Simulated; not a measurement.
# CuSn (Sorosite) (P6_3/mmc): further runs

Runs on CuSn (Sorosite). Level: LDA. Tasks: single point, equation of state.

All numbers are computed with an electronic-structure code; they aren't measurements. Logs are shortened: lines on timing, memory, paths and dates and some standing lists are left out, and cuts for length are marked.

**1. The crystal as given**

The structure is hexagonal, space group P6_3/mmc (No. 194). Conventional cell: a = 4.190 Å, b = 4.190 Å, c = 5.086 Å, α = 90.00°, β = 90.00°, γ = 120.00°. Sn (site symmetry -6m2) is surrounded by 6 Cu at 2.73 Å. Cu (site symmetry -3m) is surrounded by 2 Cu at 2.54 Å and 6 Sn at 2.73 Å.

**2. Single point, LDA, 18.17 Å³/atom (volume scaled by 0.94)**

Contents of input.yaml:

```yaml
crystal:
  lattice:
    - [4.1044657955, 0.0, 0.0]
    - [-2.0522328978, 3.5545716479, 0.0]
    - [0.0, 0.0, 4.9821749489]
  atoms:
    - { symbol: Sn, position: [0.6666666667, 0.3333333333, 0.75] }
    - { symbol: Sn, position: [0.3333333333, 0.6666666667, 0.25] }
    - { symbol: Cu, position: [0.0, 0.0, 0.5] }
    - { symbol: Cu, position: [0.0, 0.0, 0.0] }
hamiltonian:
  xc: lda
  pseudopotentials: { kind: paw }
kpoints:
  mp_grid: { grid: [7, 7, 5] }
scf:
  occupations: { method: fermi_dirac, width: 0.05 }
output:
  forces: true
  stress: true
  eigenvalues: true
```

Potentials or basis: built-in PAW.

On the command line:

```console
dft run input.yaml --threads 2 --pin off --max-ram 5632MiB --backend cpu --events-out ev --progress --plain --runs-dir out
```

The program printed:

```text
Warning: RAYON_NUM_THREADS=2 ignored (pool sized by the plan → 2); use --threads N
Engine: dft, x86_64-unknown-linux-gnu
Pseudopotentials: kind: paw
Pseudopotential: Sn, paw, valence charge 14, recommended cutoff 420 eV (normal), Sn.paw
Pseudopotential: Cu, paw, valence charge 19, recommended cutoff 420 eV (normal), Cu.paw
Functional definition: SPW92
  exchange = slater_x
  correlation = pw_c
Crystal: 4 atoms, lattice volume = 72.688 Å³
Basis set: ecut = 420 eV, 1397 PW (Γ)
Bands: 40, of which v1, the nominal top of the filled ones, is band 33 counted from 1 (32 counted from 0)
Symmetry: 24 space group operations
Space group: P63/mmc (ITA 194), of the structure as read, at distance tolerance 4.2e-5 Å
k-points: 24 of 245
Non-local potential: Sn, projectors of the file, l = 0: 2, l = 1: 2, l = 2: 2, l = 3: 2
Non-local potential: Cu, projectors of the file, l = 0: 3, l = 1: 2, l = 2: 3, l = 3: 1
PAW form: soft (Blöchl's): semilocal exchange-correlation on the pseudo side does not see the compensation charge
PAW frozen core: Sn, regenerated for the run's functional, and the local potential with it (the file was generated under x = pbe(κ = 0.804, μ = 0.2195149727645171), c = pbe(β = 0.06672455060314922))
PAW frozen core: Cu, regenerated for the run's functional, and the local potential with it (the file was generated under x = pbe(κ = 0.804, μ = 0.2195149727645171), c = pbe(β = 0.06672455060314922))
PAW one-centre angular grid: Sn, 590 points (default); XC on 64 Gauss nodes
PAW one-centre angular grid: Cu, 590 points (default); XC on 64 Gauss nodes
Initial density: superposition of atomic densities (neutral atoms: chi_scale 0, normalization atom), corrected by the library's trained network
Initial wavefunctions: pseudopotential atomic-orbital guess
Functional: x = slater, c = lda
SCF iter   1: F=—  HF=-24870.731011 eV  |F-HF|=—  |Δ(HF+E_count)|=         —  Δρ=1.22e-2  dr2=4.63e-2  ethr=1.77e-3  ⟨swp⟩=6.7  Hψ=3867  notcnv=0  defer=4
preconditioner: auto → LDOS  [metal: Δε(μ)=0.096 eV  Ē_g=15.501 eV  σ=0.050 eV  W_gap=0.44  n_scr=22 (ndim 8)  ℏωp=30.8 eV  f_vac=0.011  D(μ)=1.14/eV (n_scr^D=2)  β→1.0]
SCF iter   2: F=—  HF=-24870.774422 eV  |F-HF|=—  |Δ(HF+E_count)|=   4.34e-2  Δρ=2.30e-2  dr2=2.14e-1  ethr=7.02e-5  ⟨swp⟩=2.1  Hψ=2069  notcnv=0  defer=45
preconditioner: auto → Kerker (q_TF=auto, 2.685 Å⁻¹)  [metal: Δε(μ)=0.089 eV  Ē_g=15.688 eV  σ=0.050 eV  W_gap=0.36  n_scr=22 (ndim 8)  ℏωp=30.8 eV  f_vac=0.009  D(μ)=1.05/eV (n_scr^D=2)  β→0.5]
SCF iter   3: F=—  HF=-24870.717586 eV  |F-HF|=—  |Δ(HF+E_count)|=   5.68e-2  Δρ=2.86e-3  dr2=2.45e-3  ethr=7.02e-5  ⟨swp⟩=2.0  Hψ=1830  notcnv=0  defer=45
SCF iter   4: F=—  HF=-24870.717096 eV  |F-HF|=—  |Δ(HF+E_count)|=   4.90e-4  Δρ=6.00e-4  dr2=2.53e-4  ethr=3.71e-6  ⟨swp⟩=2.5  Hψ=1790  notcnv=0  defer=45
SCF iter   5: F=—  HF=-24870.717043 eV  |F-HF|=—  |Δ(HF+E_count)|=   5.25e-5  Δρ=2.92e-4  dr2=6.34e-5  ethr=3.83e-7  ⟨swp⟩=2.0  Hψ=1263  notcnv=0  defer=45
SCF iter   6: F=—  HF=-24870.717026 eV  |F-HF|=—  |Δ(HF+E_count)|=   1.75e-5  Δρ=5.74e-5  dr2=1.94e-6  ethr=9.60e-8  ⟨swp⟩=2.0  Hψ=1172  notcnv=0  defer=45
SCF iter   7: F=—  HF=-24870.717026 eV  |F-HF|=—  |Δ(HF+E_count)|=   2.76e-7  Δρ=1.56e-5  dr2=1.90e-7  ethr=2.94e-9  ⟨swp⟩=2.4  Hψ=1276  notcnv=0  defer=45
SCF iter   8: F=-24870.717026 eV  HF=-24870.717026 eV  |F-HF|=1.99e-9  |Δ(HF+E_count)|=   1.14e-8  Δρ=5.01e-6  dr2=2.68e-8  ethr=1.52e-10  ⟨swp⟩=9.3  Hψ=4281  notcnv=0
SCF 1 converged in 8 iterations: F = -24870.717026 eV  dr2 = 2.68e-8
SCF converged after 8 iterations
Free energy (F): -24870.717026 eV
Harris-Foulkes:  -24870.717026 eV  (|F-HF|=1.99e-9)
Internal energy: -24870.707397 eV  (E = F + TS)
E sigma→0 (E₀):  -24870.712211 eV
Entropy (-TS):   -0.009629 eV (-2.407 meV/atom)
Fermi energy:    13.369160 eV
--- Per-component energies (eV) ---
  E_band       = -953.506489
  E_kinetic    = 980.300764
  E_local      = -11542.028437  (includes V_loc(G=0)·N_el)
  E_nonlocal   = 732.408331
  E_hartree    = 5462.061416
  E_xc         = -937.593245
  E_vxc        = -430.349015  (∫ρ·V_xc dr)
  E_paw        = -11178.434791  (= ΣΔE_a)
  E_vpaw       = -1617.957232  (= ΣTr[D̂ρ^β])
  E_aug_tail   = 0.000484  (compensation charges beyond the density's cutoff)
  E_ewald      = -8389.171036
  E_core_change = 1.749117  (= ΣΔE_core)
  E_smearing   = -0.009629  (= −TS)
  E_closure    = 0.000000  (closes the sum)
  Σ components = -24870.717026   (vs F -24870.717026, Δ=0.00e0)
--- Forces (eV/Å), atoms counted from 1 ---
  atom   1  Sn    -0.00000000    -0.00000000    -0.00000000
  atom   2  Sn     0.00000000     0.00000000     0.00000000
  atom   3  Cu     0.00000000     0.00000000    -0.00000000
  atom   4  Cu     0.00000000     0.00000000     0.00000000
  max |Σ_I F_I| component: 1.16e-18 eV/Å
--- Stress (GPa, compression-positive) ---
       -2.813961       0.000000       0.000000
        0.000000      -2.813961       0.000000
        0.000000       0.000000      -1.802278
  P = ⅓ Tr σ = -2.4767 GPa (-24.767 kbar)
--- Band table (eV; the first three rows and the last of 24) ---
  k-point 0: bands = ["-99.0280", "-99.0212", "-56.8597", "-56.8597", "-56.8528", "-56.8528", "-56.8456", "-56.7681", "-7.9259", "-7.9259", "-7.8903", "-7.8549", "-7.8549", "-7.8486", "-7.8486", "-7.8302", "-7.8047", "-7.8047", "2.1200", "7.6174", "8.2236", "8.9156", "8.9583", "8.9583", "9.5554", "9.5554", "9.9916", "9.9916", "10.5547", "10.5547", "12.1016", "14.5608", "14.5608", "15.7980", "15.7980", "16.9402", "17.4284", "19.3793", "20.8669", "20.8669"]
  k-point 1: bands = ["-99.0274", "-99.0219", "-56.8591", "-56.8591", "-56.8535", "-56.8535", "-56.8382", "-56.7755", "-7.9260", "-7.9260", "-7.8837", "-7.8661", "-7.8661", "-7.8428", "-7.8428", "-7.8350", "-7.7995", "-7.7995", "2.3698", "5.9722", "9.0548", "9.0548", "9.0635", "9.5473", "9.6258", "9.6258", "9.9053", "9.9053", "10.3999", "10.3999", "12.5492", "14.8496", "14.8496", "15.8585", "15.8585", "17.2670", "17.4368", "18.5465", "20.0446", "20.0446"]
  k-point 2: bands = ["-99.0257", "-99.0236", "-56.8574", "-56.8574", "-56.8552", "-56.8552", "-56.8189", "-56.7949", "-7.9179", "-7.9179", "-7.8957", "-7.8957", "-7.8671", "-7.8485", "-7.8193", "-7.8193", "-7.8021", "-7.8021", "3.1145", "4.3340", "9.3169", "9.3169", "9.4442", "9.6517", "9.6517", "9.8178", "9.8178", "9.8252", "10.0929", "10.0929", "14.2672", "15.4775", "15.4775", "15.8818", "15.8818", "16.3389", "18.0488", "18.1143", "19.1190", "19.1190"]
  k-point 23: bands = ["-99.0257", "-99.0236", "-56.8574", "-56.8574", "-56.8553", "-56.8553", "-56.8188", "-56.7949", "-7.9062", "-7.8982", "-7.8941", "-7.8565", "-7.8512", "-7.8389", "-7.8332", "-7.8272", "-7.8162", "-7.8143", "5.5361", "5.9313", "8.1680", "8.4977", "8.8480", "9.4256", "9.6342", "9.8159", "9.8300", "9.9755", "10.0204", "10.1104", "10.5579", "10.7628", "11.1784", "11.5338", "17.9032", "18.8592", "20.4917", "20.5646", "21.2404", "21.4587"]
```

Wall time 0.79 s (2 threads of AMD EPYC 9R45 (Zen 5), shared host); peak memory 0.52 GiB.

What came out:

```
Free energy            : -24870.7170 eV
Pressure               : -2.5 GPa
Band gap on the k mesh : none (metal or under the smearing width)
```

Caveat: the PAW data sets come from PBE, with cores solved anew for the run's functional, which leaves a small shift of forces and pressure.

**3. Single point, LDA, 18.56 Å³/atom (volume scaled by 0.96)**

Edit input.yaml of step 2 so:

```diff
@@ -2,5 +2,5 @@
   lattice:
-    - [4.1044657955, 0.0, 0.0]
-    - [-2.0522328978, 3.5545716479, 0.0]
-    - [0.0, 0.0, 4.9821749489]
+    - [4.1333714366, 0.0, 0.0]
+    - [-2.0666857183, 3.5796046674, 0.0]
+    - [0.0, 0.0, 5.017261844]
   atoms:
@@ -21 +21,5 @@
   eigenvalues: true
+  write_density: true
+  write_potential: true
+  elf: true
+  volumetric_format: npy
```

Potentials or basis: built-in PAW.

On the command line:

```console
dft run input.yaml --threads 2 --pin off --max-ram 5632MiB --backend cpu --events-out ev --progress --plain --runs-dir out
```

Run time: 1.1 s. Hardware: 2 threads of AMD EPYC 9R45 (Zen 5), shared host; peak memory 0.52 GiB.

Results (log left out):

```yaml
Free_energy: -24870.6844 eV
Pressure: -4.2 GPa
Band_gap_on_the_k_mesh: none (metal or under the smearing width)
```

Caveat: the PAW data sets come from PBE, with cores solved anew for the run's functional, which leaves a small shift of forces and pressure.

**4. Single point, LDA, 18.95 Å³/atom (volume scaled by 0.98)**

Edit input.yaml of step 3 so:

```diff
@@ -2,5 +2,5 @@
   lattice:
-    - [4.1333714366, 0.0, 0.0]
-    - [-2.0666857183, 3.5796046674, 0.0]
-    - [0.0, 0.0, 5.017261844]
+    - [4.1618783473, 0.0, 0.0]
+    - [-2.0809391737, 3.6042923763, 0.0]
+    - [0.0, 0.0, 5.0518647433]
   atoms:
```

On the command line:

```console
dft run input.yaml --threads 2 --pin off --max-ram 5632MiB --backend cpu --events-out ev --progress --plain --runs-dir out
```

It took 1.1 s on 2 threads of AMD EPYC 9R45 (Zen 5), shared host; peak memory 0.53 GiB.

It converged, with:

- Free energy: -24870.6358 eV
- Pressure: -5.8 GPa
- Band gap on the k mesh: none (metal or under the smearing width)

Caveat: the PAW data sets come from PBE, with cores solved anew for the run's functional, which leaves a small shift of forces and pressure.

**5. Single point, LDA, 19.33 Å³/atom**

Edit input.yaml of step 4 so:

```diff
@@ -2,5 +2,5 @@
   lattice:
-    - [4.1618783473, 0.0, 0.0]
-    - [-2.0809391737, 3.6042923763, 0.0]
-    - [0.0, 0.0, 5.0518647433]
+    - [4.19, 0.0, 0.0]
+    - [-2.095, 3.6286464419, 0.0]
+    - [0.0, 0.0, 5.086]
   atoms:
@@ -21,5 +21 @@
   eigenvalues: true
-  write_density: true
-  write_potential: true
-  elf: true
-  volumetric_format: npy
```

On the command line:

```console
dft run input.yaml --threads 2 --pin off --max-ram 5632MiB --backend cpu --events-out ev --progress --plain --runs-dir out
```

Run time: 0.77 s. Hardware: 2 threads of AMD EPYC 9R45 (Zen 5), shared host; peak memory 0.5 GiB.

It converged, with:

| Property | Result |
| --- | --- |
| Free energy | -24870.5733 eV |
| Pressure | -7.1 GPa |
| Band gap on the k mesh | none (metal or under the smearing width) |

Caveat: the PAW data sets come from PBE, with cores solved anew for the run's functional, which leaves a small shift of forces and pressure.

**6. Single point, LDA, 19.72 Å³/atom (volume scaled by 1.02)**

Edit input.yaml of step 5 so:

```diff
@@ -2,5 +2,5 @@
   lattice:
-    - [4.19, 0.0, 0.0]
-    - [-2.095, 3.6286464419, 0.0]
-    - [0.0, 0.0, 5.086]
+    - [4.2177491531, 0.0, 0.0]
+    - [-2.1088745765, 3.6526779134, 0.0]
+    - [0.0, 0.0, 5.1196831008]
   atoms:
```

Potentials or basis: built-in PAW.

On the command line:

```console
dft run input.yaml --threads 2 --pin off --max-ram 5632MiB --backend cpu --events-out ev --progress --plain --runs-dir out
```

Wall time 0.81 s (2 threads of AMD EPYC 9R45 (Zen 5), shared host); peak memory 0.53 GiB.

The run converged. Its results:

| Quantity | Value |
| --- | --- |
| Free energy | -24870.4988 eV |
| Pressure | -8.3 GPa |
| Band gap on the k mesh | none (metal or under the smearing width) |

Caveat: the PAW data sets come from PBE, with cores solved anew for the run's functional, which leaves a small shift of forces and pressure.

**7. Single point, LDA, 20.11 Å³/atom (volume scaled by 1.04)**

Edit input.yaml of step 6 so:

```diff
@@ -2,5 +2,5 @@
   lattice:
-    - [4.2177491531, 0.0, 0.0]
-    - [-2.1088745765, 3.6526779134, 0.0]
-    - [0.0, 0.0, 5.1196831008]
+    - [4.245137902, 0.0, 0.0]
+    - [-2.122568951, 3.6763972657, 0.0]
+    - [0.0, 0.0, 5.1529287278]
   atoms:
```

On the command line:

```console
dft run input.yaml --threads 2 --pin off --max-ram 5632MiB --backend cpu --events-out ev --progress --plain --runs-dir out
```

It took 0.78 s on 2 threads of AMD EPYC 9R45 (Zen 5), shared host; peak memory 0.52 GiB.

Results (log left out):

* Free energy: -24870.4137 eV
* Pressure: -9.3 GPa
* Band gap on the k mesh: none (metal or under the smearing width)

Caveat: the PAW data sets come from PBE, with cores solved anew for the run's functional, which leaves a small shift of forces and pressure.

**8. Single point, LDA, 20.49 Å³/atom (volume scaled by 1.06)**

Edit input.yaml of step 7 so:

```diff
@@ -2,5 +2,5 @@
   lattice:
-    - [4.245137902, 0.0, 0.0]
-    - [-2.122568951, 3.6763972657, 0.0]
-    - [0.0, 0.0, 5.1529287278]
+    - [4.2721777259, 0.0, 0.0]
+    - [-2.136088863, 3.6998144402, 0.0]
+    - [0.0, 0.0, 5.1857508148]
   atoms:
@@ -21 +21,5 @@
   eigenvalues: true
+  write_density: true
+  write_potential: true
+  elf: true
+  volumetric_format: npy
```

On the command line:

```console
dft run input.yaml --threads 2 --pin off --max-ram 5632MiB --backend cpu --events-out ev --progress --plain --runs-dir out
```

Wall time 1 s (2 threads of AMD EPYC 9R45 (Zen 5), shared host); peak memory 0.53 GiB.

It converged, with:

- Free energy: -24870.3194 eV
- Pressure: -10.2 GPa
- Band gap on the k mesh: none (metal or under the smearing width)

Caveat: the PAW data sets come from PBE, with cores solved anew for the run's functional, which leaves a small shift of forces and pressure.

**9. Equation of state, LDA**

Potentials or basis: built-in PAW.

No new run: the results of the series are fitted here.

Results:

* Equilibrium volume: 17.71 Å³/atom (rough: see the caveat)
* Bulk modulus at fixed shape and positions: 102 GPa (rough)

Energy against volume, from the lowest point:
| volume (Å³/atom) | energy (meV/atom) |
| --- | --- |
| 18.172 | 0.00 |
| 18.559 | 8.15 |
| 18.945 | 20.29 |
| 19.332 | 35.92 |
| 19.719 | 54.57 |
| 20.105 | 75.84 |
| 20.492 | 99.41 |

Caveat: the minimum lies near or beyond the end of the volumes run; the cell was scaled at fixed shape and fractional positions, which overstates the stiffness of a crystal with free parameters, most of all of layers and chains.
